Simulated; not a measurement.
# CsCaF3: one candidate structure

Aim: relax CsCaF3 from this start, structure listed in a database for this formula (Pm-3m, No. 221), and see where it ends.

Computed with an electronic-structure code (DFT PBE, scalar-relativistic, plane waves, PAW, unless a step's input says otherwise).

### 1 Starting point

It takes space group Pm-3m (No. 221, cubic). The conventional cell has a = 4.521 Å, b = 4.521 Å, c = 4.521 Å, α = 90.00°, β = 90.00°, γ = 90.00°. Around Cs (site symmetry m-3m) lie 12 F at 3.20 Å. Ca (site symmetry m-3m) has 6 F at 2.26 Å as nearest neighbours. F (site symmetry 4/mmm) has 2 Ca at 2.26 Å and 4 Cs at 3.20 Å as nearest neighbours.

Coordinates:

```
CELL_PARAMETERS angstrom
4.52053 0.00000 0.00000
0.00000 4.52053 0.00000
0.00000 0.00000 4.52053
ATOMIC_POSITIONS crystal
Cs 0.00000 0.00000 0.00000
Ca 0.50000 0.50000 0.50000
F 0.00000 0.50000 0.50000
F 0.50000 0.00000 0.50000
F 0.50000 0.50000 0.00000
```

### 2 A first look at the start

Contents of input.yaml:

```yaml
crystal:
  lattice:
    - [4.52053103, 0.0, 0.0]
    - [0.0, 4.52053103, 0.0]
    - [0.0, 0.0, 4.52053103]
  atoms:
    - { symbol: Cs, position: [0.0, 0.0, 0.0] }
    - { symbol: Ca, position: [0.5, 0.5, 0.5] }
    - { symbol: F, position: [0.0, 0.5, 0.5] }
    - { symbol: F, position: [0.5, 0.0, 0.5] }
    - { symbol: F, position: [0.5, 0.5, 0.0] }
basis:
  ecutwfc: 420
kpoints:
  mp_grid: { grid: [4, 4, 4] }
hamiltonian:
  xc: pbe
scf:
  occupations: { method: gaussian, width: 0.1 }
  lower_state_search: "off"
output:
  forces: true
  stress: true
  eigenvalues: true
```

Run with:

```sh
$ dft run input.yaml --threads 1 --pin off --max-ram 2560MiB --backend cpu --events-out ev --progress --plain --runs-dir out
```

Log (excerpt; [...] marks lines left out):

```text
[...]
SCF converged after 6 iterations
Free energy (F): -9921.672490 eV
[...]
E sigma→0 (E₀):  -9921.672490 eV
Fermi energy:    6.263222 eV
[...]
--- Forces (eV/Å), atoms counted from 1 ---
  atom   1  Cs    -0.00000000     0.00000000     0.00000000
  atom   2  Ca     0.00000000     0.00000000     0.00000000
  atom   3  F      0.00000000    -0.00000000    -0.00000000
  atom   4  F      0.00000000    -0.00000000     0.00000000
  atom   5  F      0.00000000     0.00000000     0.00000000
[...]
--- Stress (GPa, compression-positive) ---
        2.020387       0.000000       0.000000
       -0.000000       2.020387       0.000000
        0.000000       0.000000       2.020387
  P = ⅓ Tr σ = 2.0204 GPa (20.204 kbar)
--- Band table (eV; the first three rows and the last of 10) ---
  k-point 0: bands = ["-32.9947", "-16.5578", "-16.3622", "-16.3622", "-14.5759", "-14.1191", "-14.1191", "-14.1191", "-1.5855", "-1.5855", "-1.5855", "2.0544", "2.0544", "2.0544", "2.2936", "2.2936", "2.2936", "2.6441", "2.6441", "2.6441", "9.8519", "10.8617", "10.8617", "11.2424"]
[...]
```

Run time: 1.9 s. Hardware: 1 thread of Arm Neoverse V2, shared host; peak memory 0.32 GiB.

From the probe: pressure 2.0 GPa, largest force 0.00 eV/Å, gap on this mesh 7.18 eV. The gap decides the next run's mesh: 6×6×6 points and a smearing of 0.02 eV.

### 3 Full relaxation

Changes to input.yaml since step 2:

```diff
@@ -14,3 +14,3 @@
 kpoints:
-  mp_grid: { grid: [4, 4, 4] }
+  mp_grid: { grid: [6, 6, 6] }
 hamiltonian:
@@ -18,4 +18,3 @@
 scf:
-  occupations: { method: gaussian, width: 0.1 }
-  lower_state_search: "off"
+  occupations: { method: gaussian, width: 0.02 }
 output:
@@ -24 +23,6 @@
   eigenvalues: true
+relax:
+  adjacent_minimum: "off"
+  f_tol: 0.01
+  max_steps: 80
+  cell: { stress_tol: 0.05 }
```

Run with:

```sh
$ dft run input.yaml --threads 1 --pin off --max-ram 2560MiB --backend cpu --events-out ev --progress --plain --runs-dir out
```

Log:

```text
Warning: RAYON_NUM_THREADS=1 ignored (pool sized by the plan → 1); use --threads N
Engine: dft, aarch64-unknown-linux-gnu
Pseudopotentials: kind: paw
Pseudopotential: Cs, paw, valence charge 9, recommended cutoff 420 eV (normal), Cs.paw
Pseudopotential: Ca, paw, valence charge 10, recommended cutoff 420 eV (normal), Ca.paw
Pseudopotential: F, paw, valence charge 7, recommended cutoff 420 eV (normal), F.paw
Functional definition: PBE
  parameter kappa = 0.804
  parameter beta = 0.06672455060314922
  exchange = pbe_x(kappa = kappa, mu = beta*pi^2/3)
  correlation = pbe_c(beta = beta)
Crystal: 5 atoms, lattice volume = 92.378 Å³
Basis set: ecut = 420 eV, 1839 PW (Γ), exchange–correlation on 64×64×64 points (8 copies of the dense FFT grid, shifted against one another)
Bands: 25, of which v1, the nominal top of the filled ones, is band 20 counted from 1 (19 counted from 0)
Symmetry: 48 space group operations
Space group: Pm-3m (ITA 221), of the structure as read, at distance tolerance 4.5e-5 Å
k-points: 20 of 216
Non-local potential: Cs, projectors of the file, l = 0: 3, l = 1: 2, l = 2: 2, l = 3: 2
Non-local potential: Ca, projectors of the file, l = 0: 3, l = 1: 2, l = 2: 2
Non-local potential: F, projectors of the file, l = 0: 2, l = 1: 2, l = 2: 1
PAW form: soft (Blöchl's): semilocal exchange-correlation on the pseudo side does not see the compensation charge
PAW one-centre angular grid: Cs, 194 points (default); XC on 64 Gauss nodes
PAW one-centre angular grid: Ca, 110 points (default); XC on 64 Gauss nodes
PAW one-centre angular grid: F, 110 points (default); XC on 64 Gauss nodes
Initial density: superposition of atomic densities (neutral atoms: chi_scale 0, normalization atom), corrected by the library's trained network
Initial wavefunctions: pseudopotential atomic-orbital guess
Functional: x = pbe(κ = 0.804, μ = 0.2195149727645171), c = pbe(β = 0.06672455060314922)
SCF iter   1: F=—  HF=-9921.673213 eV  |F-HF|=—  |Δ(HF+E_count)|=         —  Δρ=4.07e-4  dr2=7.05e-5  ethr=1.77e-3  ⟨swp⟩=9.7  Hψ=2875  notcnv=0
preconditioner: auto → Resta (q_TF=auto, 2.373 Å⁻¹)  ε∞=3.0  [insulator: Δε(μ)=7.182 eV  Ē_g=16.774 eV  σ=0.020 eV  W_gap=1.00  n_scr=18 (ndim 8)  ℏωp=23.8 eV  f_vac=0.031  D(μ)=0.00/eV (n_scr^D=0)  ε∞_Penn≈3.0]
SCF iter   2: F=—  HF=-9921.673104 eV  |F-HF|=—  |Δ(HF+E_count)|=   1.09e-4  Δρ=2.24e-4  dr2=2.09e-5  ethr=1.76e-7  ⟨swp⟩=3.1  Hψ=1463  notcnv=0  defer=16
SCF iter   3: F=—  HF=-9921.673241 eV  |F-HF|=—  |Δ(HF+E_count)|=   1.37e-4  Δρ=1.61e-4  dr2=1.48e-5  ethr=5.23e-8  ⟨swp⟩=2.0  Hψ=860  notcnv=0  defer=18
SCF iter   4: F=—  HF=-9921.673239 eV  |F-HF|=—  |Δ(HF+E_count)|=   2.22e-6  Δρ=3.31e-5  dr2=9.02e-7  ethr=3.70e-8  ⟨swp⟩=2.0  Hψ=660  notcnv=0  defer=17
iter 5 did not close the SCF: its close was put off for the readings that it lacked (scf_convergence_deferred on its scf_iter line)
SCF iter   5: F=-9921.673239 eV  HF=-9921.673239 eV  |F-HF|=1.53e-7  |Δ(HF+E_count)|=   4.19e-7  Δρ=9.51e-6  dr2=4.72e-8  ethr=2.25e-9  ⟨swp⟩=2.0  Hψ=720  notcnv=0  defer=17
SCF iter   6: F=-9921.673239 eV  HF=-9921.673239 eV  |F-HF|=4.69e-9  |Δ(HF+E_count)|=   1.67e-7  Δρ=3.47e-6  dr2=8.40e-9  ethr=1.18e-10  ⟨swp⟩=6.6  Hψ=2108  notcnv=0
SCF 1 converged in 6 iterations: F = -9921.673239 eV  dr2 = 8.40e-9
relax step   1: F+E_penalty+E_count = -9921.67323940 eV  Δ(F+E_penalty+E_count) = +0.000e0 eV  max|allowed force component| = 3.092e-29 eV/Å  Δτ_max = 0.0000 Å  P = +2.020 GPa  Ω = 92.378 Å³  (6 SCF iters, dr2 threshold 1.00e-7 eV, accepted)
Crystal: 5 atoms, lattice volume = 95.594 Å³
Basis set: ecut = 420 eV, 1863 PW (Γ), exchange–correlation on 64×64×64 points (8 copies of the dense FFT grid, shifted against one another)
Initial density: handed on by an earlier stage of this run
Initial wavefunctions: those handed on with the density
iter 1 solved again at ethr=2.16e-5 eV; its pass at ethr=3.10e-3 eV (dr2=8.65e-3 eV) is discarded
SCF iter   1: F=—  HF=-9921.690826 eV  |F-HF|=—  |Δ(HF+E_count)|=         —  Δρ=2.48e-3  dr2=8.65e-3  ethr=2.16e-5  ⟨swp⟩=2.0  Hψ=3056  notcnv=0
preconditioner: auto → Resta (q_TF=auto, 2.360 Å⁻¹)  ε∞=3.0  [insulator: Δε(μ)=7.019 eV  Ē_g=16.691 eV  σ=0.020 eV  W_gap=1.00  n_scr=18 (ndim 8)  ℏωp=23.4 eV  f_vac=0.037  D(μ)=0.00/eV (n_scr^D=0)  ε∞_Penn≈3.0]
SCF iter   2: F=—  HF=-9921.688054 eV  |F-HF|=—  |Δ(HF+E_count)|=   2.77e-3  Δρ=1.53e-3  dr2=1.67e-3  ethr=2.16e-5  ⟨swp⟩=2.2  Hψ=842  notcnv=0
SCF iter   3: F=—  HF=-9921.687525 eV  |F-HF|=—  |Δ(HF+E_count)|=   5.29e-4  Δρ=5.51e-4  dr2=4.62e-4  ethr=4.18e-6  ⟨swp⟩=2.6  Hψ=915  notcnv=0
SCF iter   4: F=—  HF=-9921.686159 eV  |F-HF|=—  |Δ(HF+E_count)|=   1.37e-3  Δρ=1.24e-4  dr2=1.82e-5  ethr=1.16e-6  ⟨swp⟩=2.1  Hψ=903  notcnv=0
SCF iter   5: F=—  HF=-9921.686162 eV  |F-HF|=—  |Δ(HF+E_count)|=   2.57e-6  Δρ=2.66e-5  dr2=9.05e-7  ethr=4.55e-8  ⟨swp⟩=2.2  Hψ=808  notcnv=0
SCF iter   6: F=-9921.686162 eV  HF=-9921.686162 eV  |F-HF|=2.65e-8  |Δ(HF+E_count)|=   5.56e-7  Δρ=4.48e-6  dr2=1.90e-8  ethr=1.25e-9  ⟨swp⟩=6.2  Hψ=2341  notcnv=0
SCF 2 converged in 6 iterations: F = -9921.686162 eV  dr2 = 1.90e-8
relax step   2: F+E_penalty+E_count = -9921.68616248 eV  Δ(F+E_penalty+E_count) = -1.292e-2 eV  max|allowed force component| = 9.926e-30 eV/Å  Δτ_max = 0.0000 Å  P = +0.047 GPa  Ω = 95.594 Å³  energy of the carried Pulay correction = -7.337e-3 eV  (6 SCF iters, dr2 threshold 5.00e-7 eV, accepted)
Initial wavefunctions: pseudopotential atomic-orbital guess (no wavefunctions were taken with the density)
iter 1 solved again at ethr=1.03e-7 eV; its pass at ethr=3.10e-3 eV (dr2=4.12e-5 eV) is discarded
SCF iter   1: F=—  HF=-9921.696398 eV  |F-HF|=—  |Δ(HF+E_count)|=         —  Δρ=3.23e-4  dr2=1.53e-5  ethr=1.03e-7  ⟨swp⟩=3.0  Hψ=4348  notcnv=0
preconditioner: auto → Resta (q_TF=auto, 2.360 Å⁻¹)  ε∞=3.0  [insulator: Δε(μ)=6.958 eV  Ē_g=16.643 eV  σ=0.020 eV  W_gap=1.00  n_scr=18 (ndim 8)  ℏωp=23.4 eV  f_vac=0.034  D(μ)=0.00/eV (n_scr^D=0)  ε∞_Penn≈3.0]
SCF iter   2: F=—  HF=-9921.695212 eV  |F-HF|=—  |Δ(HF+E_count)|=   1.19e-3  Δρ=1.36e-4  dr2=4.61e-6  ethr=3.81e-8  ⟨swp⟩=2.0  Hψ=900  notcnv=0
SCF iter   3: F=—  HF=-9921.695218 eV  |F-HF|=—  |Δ(HF+E_count)|=   5.79e-6  Δρ=6.73e-5  dr2=5.42e-7  ethr=1.15e-8  ⟨swp⟩=2.0  Hψ=666  notcnv=0
SCF iter   4: F=—  HF=-9921.695223 eV  |F-HF|=—  |Δ(HF+E_count)|=   4.68e-6  Δρ=2.06e-6  dr2=1.89e-9  ethr=1.36e-9  ⟨swp⟩=2.0  Hψ=880  notcnv=0
SCF iter   5: F=—  HF=-9921.695223 eV  |F-HF|=—  |Δ(HF+E_count)|=   2.18e-9  Δρ=8.92e-7  dr2=4.64e-10  ethr=4.71e-12  ⟨swp⟩=2.5  Hψ=878  notcnv=0
SCF iter   6: F=-9921.695223 eV  HF=-9921.695223 eV  |F-HF|=3.64e-12  |Δ(HF+E_count)|=  5.78e-10  Δρ=1.14e-7  dr2=1.14e-11  ethr=1.00e-12  ⟨swp⟩=3.0  Hψ=2046  notcnv=0
SCF 3 converged in 6 iterations: F = -9921.695223 eV  dr2 = 1.14e-11
relax step   3: F+E_penalty+E_count = -9921.69522264 eV  Δ(F+E_penalty+E_count) = -9.060e-3 eV  max|allowed force component| = 8.401e-30 eV/Å  Δτ_max = 0.0000 Å  P = +0.247 GPa  Ω = 95.594 Å³  stress off target by 2.47e-1 GPa  SCF on the basis re-selected at this cell (its energy is not comparable with the rows above)  (6 SCF iters)
basis re-selected at this cell: Δ(F+E_penalty+E_count) = -9.060e-3 eV, ΔP = +0.200 GPa vs the last step (what re-selecting the basis moved, of the pressure what is left beyond the Pulay correction that the steps carried, after the strain that the cell walked since its last selection, with what the two solves' SCF thresholds leave and, on support functions, any second-order correction that the steps lacked; it is no measure of the basis error at this ecutwfc). This SCF's stress stands 2.47e-1 GPa from its target on what of the cell is left free (relax.cell.stress_tol is 5.00e-2 GPa) and its largest allowed force component is 8.40e-30 eV/Å (relax.f_tol is 1.00e-2 eV/Å): not within both, so this SCF does not close the relaxation
Crystal: 5 atoms, lattice volume = 96.011 Å³
iter 1 solved again at ethr=3.10e-7 eV; its pass at ethr=3.10e-3 eV (dr2=1.24e-4 eV) is discarded
SCF iter   1: F=—  HF=-9921.695891 eV  |F-HF|=—  |Δ(HF+E_count)|=         —  Δρ=3.23e-4  dr2=1.45e-4  ethr=3.10e-7  ⟨swp⟩=2.0  Hψ=2856  notcnv=0
preconditioner: auto → Resta (q_TF=auto, 2.358 Å⁻¹)  ε∞=3.0  [insulator: Δε(μ)=6.938 eV  Ē_g=16.632 eV  σ=0.020 eV  W_gap=1.00  n_scr=18 (ndim 8)  ℏωp=23.4 eV  f_vac=0.034  D(μ)=0.00/eV (n_scr^D=0)  ε∞_Penn≈3.0]
SCF iter   2: F=—  HF=-9921.694634 eV  |F-HF|=—  |Δ(HF+E_count)|=   1.26e-3  Δρ=2.00e-4  dr2=2.70e-5  ethr=3.10e-7  ⟨swp⟩=2.0  Hψ=803  notcnv=0
SCF iter   3: F=—  HF=-9921.694626 eV  |F-HF|=—  |Δ(HF+E_count)|=   8.37e-6  Δρ=7.23e-5  dr2=7.77e-6  ethr=6.74e-8  ⟨swp⟩=2.5  Hψ=794  notcnv=0
SCF iter   4: F=—  HF=-9921.694623 eV  |F-HF|=—  |Δ(HF+E_count)|=   2.65e-6  Δρ=1.54e-5  dr2=2.70e-7  ethr=1.94e-8  ⟨swp⟩=2.0  Hψ=705  notcnv=0
SCF iter   5: F=-9921.694623 eV  HF=-9921.694623 eV  |F-HF|=3.42e-9  |Δ(HF+E_count)|=   5.91e-8  Δρ=2.80e-6  dr2=1.09e-8  ethr=3.81e-10  ⟨swp⟩=5.8  Hψ=2253  notcnv=0
SCF 4 converged in 5 iterations: F = -9921.694623 eV  dr2 = 1.09e-8
relax step   4: F+E_penalty+E_count = -9921.69462308 eV  Δ(F+E_penalty+E_count) = +5.996e-4 eV  max|allowed force component| = 4.168e-30 eV/Å  Δτ_max = 0.0000 Å  P = +0.031 GPa  Ω = 96.011 Å³  energy of the carried Pulay correction = -9.602e-4 eV  (5 SCF iters, dr2 threshold 1.52e-7 eV, accepted)
iter 1 solved again at ethr=4.84e-8 eV; its pass at ethr=3.10e-3 eV (dr2=1.94e-5 eV) is discarded
SCF iter   1: F=—  HF=-9921.696876 eV  |F-HF|=—  |Δ(HF+E_count)|=         —  Δρ=4.93e-5  dr2=3.54e-7  ethr=4.84e-8  ⟨swp⟩=3.1  Hψ=4371  notcnv=0
preconditioner: auto → Resta (q_TF=auto, 2.358 Å⁻¹)  ε∞=3.0  [insulator: Δε(μ)=6.930 eV  Ē_g=16.626 eV  σ=0.020 eV  W_gap=1.00  n_scr=18 (ndim 8)  ℏωp=23.4 eV  f_vac=0.034  D(μ)=0.00/eV (n_scr^D=0)  ε∞_Penn≈3.0]
SCF iter   2: F=—  HF=-9921.695672 eV  |F-HF|=—  |Δ(HF+E_count)|=   1.20e-3  Δρ=2.11e-5  dr2=1.33e-7  ethr=8.85e-10  ⟨swp⟩=3.0  Hψ=951  notcnv=0
SCF iter   3: F=—  HF=-9921.695673 eV  |F-HF|=—  |Δ(HF+E_count)|=   1.41e-6  Δρ=1.16e-5  dr2=2.15e-8  ethr=3.32e-10  ⟨swp⟩=2.1  Hψ=670  notcnv=0
SCF iter   4: F=—  HF=-9921.695674 eV  |F-HF|=—  |Δ(HF+E_count)|=   5.34e-7  Δρ=1.94e-6  dr2=2.25e-9  ethr=5.39e-11  ⟨swp⟩=2.0  Hψ=900  notcnv=0
SCF iter   5: F=—  HF=-9921.695674 eV  |F-HF|=—  |Δ(HF+E_count)|=   3.72e-9  Δρ=4.86e-7  dr2=1.36e-10  ethr=5.63e-12  ⟨swp⟩=2.0  Hψ=698  notcnv=0
SCF iter   6: F=-9921.695674 eV  HF=-9921.695674 eV  |F-HF|=1.64e-11  |Δ(HF+E_count)|=  1.64e-10  Δρ=1.31e-7  dr2=1.46e-11  ethr=1.00e-12  ⟨swp⟩=4.0  Hψ=1590  notcnv=0
SCF 5 converged in 6 iterations: F = -9921.695674 eV  dr2 = 1.46e-11
relax step   5: F+E_penalty+E_count = -9921.69567394 eV  Δ(F+E_penalty+E_count) = -1.051e-3 eV  max|allowed force component| = 8.559e-30 eV/Å  Δτ_max = 0.0000 Å  P = +0.041 GPa  Ω = 96.011 Å³  stress off target by 4.10e-2 GPa  SCF on the basis re-selected at this cell (its energy is not comparable with the rows above)  (6 SCF iters)
basis re-selected at this cell: Δ(F+E_penalty+E_count) = -1.051e-3 eV, ΔP = +0.010 GPa vs the last step (what re-selecting the basis moved, of the pressure what is left beyond the Pulay correction that the steps carried, after the strain that the cell walked since its last selection, with what the two solves' SCF thresholds leave and, on support functions, any second-order correction that the steps lacked; it is no measure of the basis error at this ecutwfc). This SCF's stress stands 4.10e-2 GPa from its target on what of the cell is left free (relax.cell.stress_tol is 5.00e-2 GPa) and its largest allowed force component is 8.56e-30 eV/Å (relax.f_tol is 1.00e-2 eV/Å): within both
SCF converged after 6 iterations
Free energy (F): -9921.695674 eV
Harris-Foulkes:  -9921.695674 eV  (|F-HF|=1.64e-11)
Internal energy: -9921.695674 eV  (E = F + TS)
E sigma→0 (E₀):  -9921.695674 eV
Fermi energy:    5.825873 eV
--- Per-component energies (eV) ---
  E_band       = -265.145794
  E_kinetic    = 1042.698074
  E_local      = -2926.698540  (includes V_loc(G=0)·N_el)
  E_nonlocal   = 313.469592
  E_hartree    = 1098.593644
  E_xc         = -554.362997
  E_vxc        = -608.800647  (∫ρ·V_xc dr)
  E_paw        = -6526.304493  (= ΣΔE_a)
  E_vpaw       = -283.007785  (= ΣTr[D̂ρ^β])
  E_aug_tail   = 0.006192  (compensation charges beyond the density's cutoff)
  E_ewald      = -2369.097147
  E_smearing   = -0.000000  (= −TS)
  E_closure    = 0.000000  (closes the sum)
  Σ components = -9921.695674   (vs F -9921.695674, Δ=0.00e0)
--- Forces (eV/Å), atoms counted from 1 ---
  atom   1  Cs     0.00000000    -0.00000000     0.00000000
  atom   2  Ca     0.00000000    -0.00000000    -0.00000000
  atom   3  F     -0.00000000    -0.00000000    -0.00000000
  atom   4  F     -0.00000000    -0.00000000     0.00000000
  atom   5  F     -0.00000000     0.00000000     0.00000000
  max |Σ_I F_I| component: 1.14e-29 eV/Å
--- Stress (GPa, compression-positive) ---
        0.040958       0.000000       0.000000
        0.000000       0.040958      -0.000000
        0.000000      -0.000000       0.040958
  P = ⅓ Tr σ = 0.0410 GPa (0.410 kbar)
--- Band table (eV; the first three rows and the last of 20) ---
  k-point 0: bands = ["-33.5413", "-16.8234", "-16.6410", "-16.6410", "-15.0144", "-14.6375", "-14.6375", "-14.6375", "-1.9823", "-1.9823", "-1.9823", "1.7011", "1.7011", "1.7011", "2.0050", "2.0050", "2.0050", "2.3079", "2.3079", "2.3079", "9.2909", "10.4670", "10.4670", "10.7985", "10.7985"]
  k-point 1: bands = ["-33.5405", "-16.8702", "-16.7084", "-16.6405", "-15.0269", "-14.6367", "-14.6367", "-14.4620", "-2.0028", "-1.9564", "-1.9564", "1.5430", "1.6821", "1.6821", "1.9706", "1.9733", "1.9733", "2.1255", "2.2666", "2.2666", "9.6868", "10.6623", "10.8186", "10.8824", "10.9906"]
  k-point 2: bands = ["-33.5389", "-17.0383", "-16.7256", "-16.6395", "-15.0507", "-14.6350", "-14.6350", "-14.1525", "-2.0433", "-1.9024", "-1.9024", "1.2029", "1.6117", "1.6117", "1.8340", "1.9031", "1.9558", "1.9558", "2.1720", "2.1720", "10.4859", "11.0785", "11.1163", "11.4440", "11.4440"]
  k-point 19: bands = ["-33.5318", "-17.0962", "-17.0962", "-17.0962", "-15.0486", "-14.0076", "-14.0076", "-14.0076", "-2.3891", "-2.3891", "-2.3891", "0.6950", "1.1679", "1.1679", "1.8475", "1.8475", "1.8475", "2.3608", "2.3608", "2.3608", "11.1914", "11.1914", "11.1914", "12.2214", "12.2214"]
--- Relaxed structure (3 steps of the walk, 3 accepted, 2 SCFs on fresh bases) ---
  F+E_penalty+E_count = -9921.69567394 eV   max|allowed force component| = 8.559e-30 eV/Å   (the final SCF, on the basis selected at the relaxed cell)
  cell:  # Å, volume = 96.0111 Å³
    - [4.579033470109506, -9.62964972193618e-35, -3.851859888774472e-34]
    - [3.20988324064539e-35, 4.579033470109506, 0.0]
    - [-5.135813185032629e-34, 0.0, 4.579033470109506]
  atoms:
    - { symbol: Cs, position: [-3.3728217529359144e-36, -5.713826324973164e-37, -2.440857847567465e-37] }
    - { symbol: Ca, position: [0.5, 0.5, 0.5] }
    - { symbol: F, position: [2.8402709499401884e-36, 0.5, 0.5] }
    - { symbol: F, position: [0.5, -5.436456115119926e-37, 0.5] }
    - { symbol: F, position: [0.5, 0.5, 1.4423250916856562e-37] }
```

Run time: 13 s. Hardware: 1 thread of Arm Neoverse V2, shared host; peak memory 0.36 GiB.

The steps of the relaxation:

| step | E - E(step 1) (eV/cell) | largest force component (eV/Å) | pressure (GPa) | volume (Å³) |
| --- | --- | --- | --- | --- |
| 1 | 0.0000 | 0.0000 | 2.02 | 92.38 |
| 2 | -0.0129 | 0.0000 | 0.05 | 95.59 |
| 3 | -0.0220 | 0.0000 | 0.25 | 95.59 |
| 4 | -0.0214 | 0.0000 | 0.03 | 96.01 |
| 5 | -0.0224 | 0.0000 | 0.04 | 96.01 |

Step 1 is the start. Steps 3, 5 each repeat the geometry before them on a plane-wave basis chosen anew, so the energy can jump there without any move.

|  | before | after | change |
| --- | --- | --- | --- |
| a (Å) | 4.521 | 4.579 | +1.3 % |
| b (Å) | 4.521 | 4.579 | +1.3 % |
| c (Å) | 4.521 | 4.579 | +1.3 % |
| volume (Å³/atom) | 18.48 | 19.20 | +3.9 % |
| shortest distance (Å) | 2.260 | 2.290 | +1.3 % |
| space group (0.01 Å) | Pm-3m | Pm-3m | same |

Forces and stress were held to the start's 48 operations: a distortion of lower symmetry was not tested.

(Continued in part 2 of 2.)
